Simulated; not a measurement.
# N₂ on a Si(111) slab cut from the Fd-3m phase: a line through a two-coordinate scan, part 2 of 2

Aim: follow the energy of N₂ on a Si(111) slab cut from the Fd-3m phase (16 atoms of substrate and one adsorbate in a 2 × 2 cell) along one coordinate, height of the N2 axis above the plane of Si13, with the other held at distance N17-N18 = 1.531 Å.

DFT PBE, scalar-relativistic, plane waves, PAW.

## 7. Grid point (1.531 Å, 2.60 Å)

File input.yaml:

```yaml
crystal:
  lattice:
    - [7.7350711338, 0.0, 0.0]
    - [-3.8675355669, 6.698768102, 0.0]
    - [0.0, 0.0, 21.9372966526]
  atoms:
    - { symbol: Si, position: [0.1666666667, 0.3333333333, 0.1823378725] }
    - { symbol: Si, position: [0.1666666667, 0.8333333333, 0.1823378725] }
    - { symbol: Si, position: [0.6666666667, 0.3333333333, 0.1823378725] }
    - { symbol: Si, position: [0.6666666667, 0.8333333333, 0.1823378725] }
    - { symbol: Si, position: [0.0, 0.0, 0.2183248678] }
    - { symbol: Si, position: [0.0, 0.5, 0.2183248678] }
    - { symbol: Si, position: [0.5, 0.0, 0.2183248678] }
    - { symbol: Si, position: [0.5, 0.5, 0.2183248678] }
    - { symbol: Si, position: [0.0, 0.0, 0.3321460394] }
    - { symbol: Si, position: [0.0, 0.5, 0.3321460394] }
    - { symbol: Si, position: [0.5, 0.0, 0.3321460394] }
    - { symbol: Si, position: [0.5, 0.5, 0.3321460394] }
    - { symbol: Si, position: [0.3333333333, 0.1666666667, 0.3618174463] }
    - { symbol: Si, position: [0.3333333333, 0.6666666667, 0.3618174463] }
    - { symbol: Si, position: [0.8333333333, 0.1666666667, 0.3618174463] }
    - { symbol: Si, position: [0.8333333333, 0.6666666667, 0.3618174463] }
    - { symbol: "N", position: [0.3595292954, 0.2190585908, 0.4803370634] }
    - { symbol: "N", position: [0.4738040379, 0.4476080758, 0.4803370634] }
basis:
  ecutwfc: 420
kpoints:
  mp_grid: { grid: [6, 6, 1] }
hamiltonian:
  xc: pbe
  pseudopotentials: { kind: paw, paw: { folder: soft_1 } }
scf:
  occupations: { method: gaussian, width: 0.05 }
output:
  forces: true
  eigenvalues: true
  write_density: true
  write_potential: true
  elf: true
  volumetric_format: npy
efield:
  axis: 3
  dipole_correction: true
  ramp_width: 0.04
```

The run is started by

```console
> dft run input.yaml --threads 1 --pin off --max-ram 3072MiB --backend cpu --events-out ev --progress --plain --runs-dir out
```

Log, shortened:

```text
Warning: RAYON_NUM_THREADS=1 ignored (pool sized by the plan → 1); use --threads N
[...]
Pseudopotentials: kind: paw
Pseudopotential: Si, paw, valence charge 4, recommended cutoff 420 eV (normal), <dir>
Pseudopotential: N, paw, valence charge 5, recommended cutoff 420 eV (normal), <dir>
Functional definition: PBE
[...]
Crystal: 18 atoms, lattice volume = 1136.691 Å³
Basis set: ecut = 420 eV, 22183 PW (Γ), exchange–correlation on 108×108×300 points (8 copies of the dense FFT grid, shifted against one another)
Bands: 55, of which v1, the nominal top of the filled ones, is band 37 counted from 1 (36 counted from 0)
Symmetry: 2 space group operations
Space group: Cm (ITA 8), of the structure as read, at distance tolerance 1.0e-4 Å
k-points: 13 of 36 (time reversal used)
[...]
SCF iter   1: F=—  HF=-10929.851309 eV  |F-HF|=—  |Δ(HF+E_count)|=         —  Δρ=2.54e-2  dr2=8.19e0  ethr=3.10e-3  p=-0.000 e·Å  D=-7.93e-8 V/Å  ΔV_dip=0.00 eV  dr2_dipole=4.25e-1  V_vac-E_F(+/−)=6.21/6.21 eV  ⟨swp⟩=10.6  Hψ=4611  notcnv=0  defer=11
[...]
WARN: The output density's exchange-correlation potential varies sharply where the density is thin. Do not read a vacuum level from v_tot or v_xc, or from such a field of the output density. On a cell that repeats whose density bears no net charge and no dipole along the vacuum's axis use [...]
SCF converged after 12 iterations
Free energy (F): -10927.921646 eV
[...]
E sigma→0 (E₀):  -10927.919902 eV
Entropy (-TS):   -0.003488 eV (-0.194 meV/atom)
Fermi energy:    -1.867585 eV
Dipole field:    D = -0.035240 V/Å  (p = -0.221368 e·Å, saw-weighted, corrected)
Work function:   Φ+ = 5.6697 eV   Φ− = 4.8966 eV
Levels:          The Fermi level and band energies are counted from a zero that moves with the ramp; work functions are not
[...]
--- Forces (eV/Å), atoms counted from 1 ---
  atom   1  Si    -0.02830039     0.00276758     0.55935213
  atom   2  Si     0.00000000     0.04185415     0.60886255
  atom   3  Si     0.02830039     0.00276758     0.55935213
  atom   4  Si     0.00000000     0.10234234     0.57821751
  atom   5  Si    -0.02070910    -0.03147045    -0.54416929
  atom   6  Si     0.00000000    -0.04858059    -0.59243453
  atom   7  Si     0.02070910    -0.03147045    -0.54416929
  atom   8  Si     0.00000000    -0.00315967    -0.38123960
[...]
--- Band table (eV; the first three rows and the last of 13) ---
[...]
```

Run time: 49 s. Hardware: 1 thread of Intel Xeon 6975P-C (Granite Rapids), shared host; peak memory 1.2 GiB.

This gives work function 5.67 eV (top face), 4.90 eV (bottom face); dipole along +c -0.221 e·Å per cell.

The maps below are laid out on this run's own conventional cell (a, b, c = 13.398, 7.735, 21.937 Å).

Density in a lattice plane of the grid's cell (edges 13.40 and 21.94 Å, at 0.250 of the third edge), which holds Si and N.

Ten even steps from '0' (0.00 e/Å³) to '9' (2.28 e/Å³):
```
00000000000000
00000000000000
00000000000000
00000000000000
00000000000000
00000000000000
00000000000000
00000000000000
00000000000000
00000000459100
00000000234000
01000000100000
00211000021100
00011000001100
00011000001100
00011200001120
00000110000011
00000000000000
00000000000000
00000000000000
```
Columns run along the first of these edges and rows up along the second, over one cell in 14 and 20 even steps from the bottom left corner. Atoms in the plane (fractional): Si at (0.42, 0.18), Si at (0.92, 0.18), Si at (0.25, 0.22), Si at (0.75, 0.22), Si at (0.25, 0.33), Si at (0.75, 0.33), Si at (0.58, 0.36), Si at (0.08, 0.36), N at (0.61, 0.48), N at (0.72, 0.48).

ELF in the same plane.

Values, 12 rows by 8 columns:
```
0.00 0.00 0.00 0.00 0.00 0.00 0.00 0.00
0.00 0.00 0.00 0.00 0.00 0.00 0.00 0.00
0.00 0.00 0.00 0.00 0.00 0.00 0.00 0.00
0.00 0.00 0.00 0.00 0.00 0.00 0.00 0.00
0.00 0.00 0.00 0.00 0.01 0.02 0.06 0.00
0.01 0.02 0.00 0.00 0.40 0.72 0.90 0.02
0.51 0.83 0.12 0.03 0.25 0.35 0.06 0.02
0.45 0.74 0.50 0.14 0.46 0.76 0.50 0.14
0.14 0.08 0.72 0.34 0.14 0.08 0.72 0.33
0.61 0.08 0.39 0.72 0.61 0.08 0.39 0.71
0.18 0.01 0.01 0.46 0.15 0.01 0.01 0.49
0.00 0.00 0.00 0.00 0.00 0.00 0.00 0.00
```
Columns run along the first of these edges and rows up along the second, over one cell in 8 and 12 even steps from the bottom left corner. Atoms in the plane (fractional): Si at (0.42, 0.18), Si at (0.92, 0.18), Si at (0.25, 0.22), Si at (0.75, 0.22), Si at (0.25, 0.33), Si at (0.75, 0.33), Si at (0.58, 0.36), Si at (0.08, 0.36), N at (0.61, 0.48), N at (0.72, 0.48).

Both are smooth fields of the valence electrons: close to the nuclei they are not physical.

The highest ELF values outside the cores: 0.95 on the Si–Si line, 1.1 Å from Si; 0.92 beside N, off the lines to its neighbours, 0.7 Å from N; 0.91 beside Si, off the lines to its neighbours, 1.0 Å from Si.

## 8. Grid point (1.531 Å, 3.00 Å)

Changes to input.yaml since step 7:

```diff
@@ -22,4 +22,4 @@
     - { symbol: Si, position: [0.8333333333, 0.6666666667, 0.3618174463] }
-    - { symbol: "N", position: [0.3595292954, 0.2190585908, 0.4803370634] }
-    - { symbol: "N", position: [0.4738040379, 0.4476080758, 0.4803370634] }
+    - { symbol: "N", position: [0.3595292954, 0.2190585908, 0.4985708506] }
+    - { symbol: "N", position: [0.4738040379, 0.4476080758, 0.4985708506] }
 basis:
@@ -36,6 +36,2 @@
   eigenvalues: true
-  write_density: true
-  write_potential: true
-  elf: true
-  volumetric_format: npy
 efield:
```

The run is started by

```console
> dft run input.yaml --threads 1 --pin off --max-ram 3072MiB --backend cpu --events-out ev --progress --plain --runs-dir out
```

Log, shortened:

```text
Warning: RAYON_NUM_THREADS=1 ignored (pool sized by the plan → 1); use --threads N
[...]
[... 4 set-up lines as earlier in the session ...]
[...]
Crystal: 18 atoms, lattice volume = 1136.691 Å³
Basis set: ecut = 420 eV, 22183 PW (Γ), exchange–correlation on 108×108×300 points (8 copies of the dense FFT grid, shifted against one another)
Bands: 55, of which v1, the nominal top of the filled ones, is band 37 counted from 1 (36 counted from 0)
[... 2 set-up lines as earlier in the session ...]
k-points: 13 of 36 (time reversal used)
[...]
SCF converged after 12 iterations
Free energy (F): -10927.713771 eV
[...]
E sigma→0 (E₀):  -10927.711559 eV
Entropy (-TS):   -0.004423 eV (-0.246 meV/atom)
Fermi energy:    -1.836739 eV
Dipole field:    D = -0.033193 V/Å  (p = -0.208511 e·Å, saw-weighted, corrected)
Work function:   Φ+ = 5.6045 eV   Φ− = 4.8763 eV
Levels:          The Fermi level and band energies are counted from a zero that moves with the ramp; work functions are not
[...]
--- Forces (eV/Å), atoms counted from 1 ---
  atom   1  Si    -0.01603213     0.00751064     0.57672403
  atom   2  Si     0.00000000     0.02573000     0.61862864
  atom   3  Si     0.01603213     0.00751064     0.57672403
  atom   4  Si     0.00000000     0.04953348     0.59016611
  atom   5  Si    -0.01599689    -0.01503304    -0.57582539
  atom   6  Si     0.00000000    -0.03347272    -0.60595173
  atom   7  Si     0.01599689    -0.01503304    -0.57582539
  atom   8  Si     0.00000000    -0.01631114    -0.49102267
[...]
--- Band table (eV; the first three rows and the last of 13) ---
[...]
```

Run time: 39 s. Hardware: 1 thread of Intel Xeon 6975P-C (Granite Rapids), shared host; peak memory 1.2 GiB.

Read from this run: work function 5.60 eV (top face), 4.88 eV (bottom face); dipole along +c -0.209 e·Å per cell.

## 9. Grid point (1.531 Å, 3.60 Å)

Changes to input.yaml since step 8:

```diff
@@ -22,4 +22,4 @@
     - { symbol: Si, position: [0.8333333333, 0.6666666667, 0.3618174463] }
-    - { symbol: "N", position: [0.3595292954, 0.2190585908, 0.4985708506] }
-    - { symbol: "N", position: [0.4738040379, 0.4476080758, 0.4985708506] }
+    - { symbol: "N", position: [0.3595292954, 0.2190585908, 0.5259215315] }
+    - { symbol: "N", position: [0.4738040379, 0.4476080758, 0.5259215315] }
 basis:
```

The run is started by

```console
> dft run input.yaml --threads 1 --pin off --max-ram 3072MiB --backend cpu --events-out ev --progress --plain --runs-dir out
```

Log, shortened:

```text
[...]
SCF converged after 13 iterations
Free energy (F): -10927.577722 eV
[...]
E sigma→0 (E₀):  -10927.574529 eV
Entropy (-TS):   -0.006386 eV (-0.355 meV/atom)
Fermi energy:    -1.772418 eV
Dipole field:    D = -0.026605 V/Å  (p = -0.167126 e·Å, saw-weighted, corrected)
Work function:   Φ+ = 5.4468 eV   Φ− = 4.8631 eV
Levels:          The Fermi level and band energies are counted from a zero that moves with the ramp; work functions are not
[...]
--- Forces (eV/Å), atoms counted from 1 ---
  atom   1  Si    -0.00616165     0.00631929     0.59884396
  atom   2  Si     0.00000000     0.01037134     0.61849760
  atom   3  Si     0.00616165     0.00631929     0.59884396
  atom   4  Si     0.00000000     0.01338734     0.60545202
  atom   5  Si    -0.00871897    -0.00558678    -0.59440781
  atom   6  Si     0.00000000    -0.01556447    -0.60879410
  atom   7  Si     0.00871897    -0.00558678    -0.59440781
  atom   8  Si     0.00000000    -0.00976001    -0.57603135
[...]
--- Band table (eV; the first three rows and the last of 13) ---
[...]
```

Run time: 38 s. Hardware: 1 thread of Intel Xeon 6975P-C (Granite Rapids), shared host; peak memory 1.2 GiB.

This gives work function 5.45 eV (top face), 4.86 eV (bottom face); dipole along +c -0.167 e·Å per cell.

## 10. The line in numbers

This closing draws on all 2 parts.

| height of the N2 axis above the plane of Si13 (Å) | step | energy (eV) | slope (eV per Å) |
| --- | --- | --- | --- |
| 1.44 | 3 | 1.3 | −11.4 |
| 1.76 | 5 | 0.0 | 0.4 |
| 2.08 | 6 | 0.48 | 1.9 |
| 2.60 | 7 | 1.2 | 0.8 |
| 3.00 | 8 | 1.4 | 0.4 |
| 3.60 | 9 | 1.5 | 0.1 |

Energies count from the lowest point of the line. Slopes come from the forces (and the stress, where the cell changes), not from differences of energies.

```
                                                                                                           run        outcome
step 4, run with occupations.method tetrahedron_uncorrected, ecutwfc left out, width left out (against step 3)  +0.1 meV/atom
```

What this shows: Along the line the energy is lowest at 1.76 Å. The highest point computed, at 3.60 Å, lies 1.5 eV above the lowest. This is one cut through a surface in two coordinates; the map's lowest point lies off it. The gap on the mesh closes on part of the grid. The runs have no spin polarisation; an open-shell atom or a torn bond's fragment regains its moment more than about 2.3 Å from its partners, so points where that holds lie too high, by up to some tenths of an eV; an intact closed-shell molecule is not affected. The final runs have no spin polarisation, so no magnetic state was tried and one may lie lower.
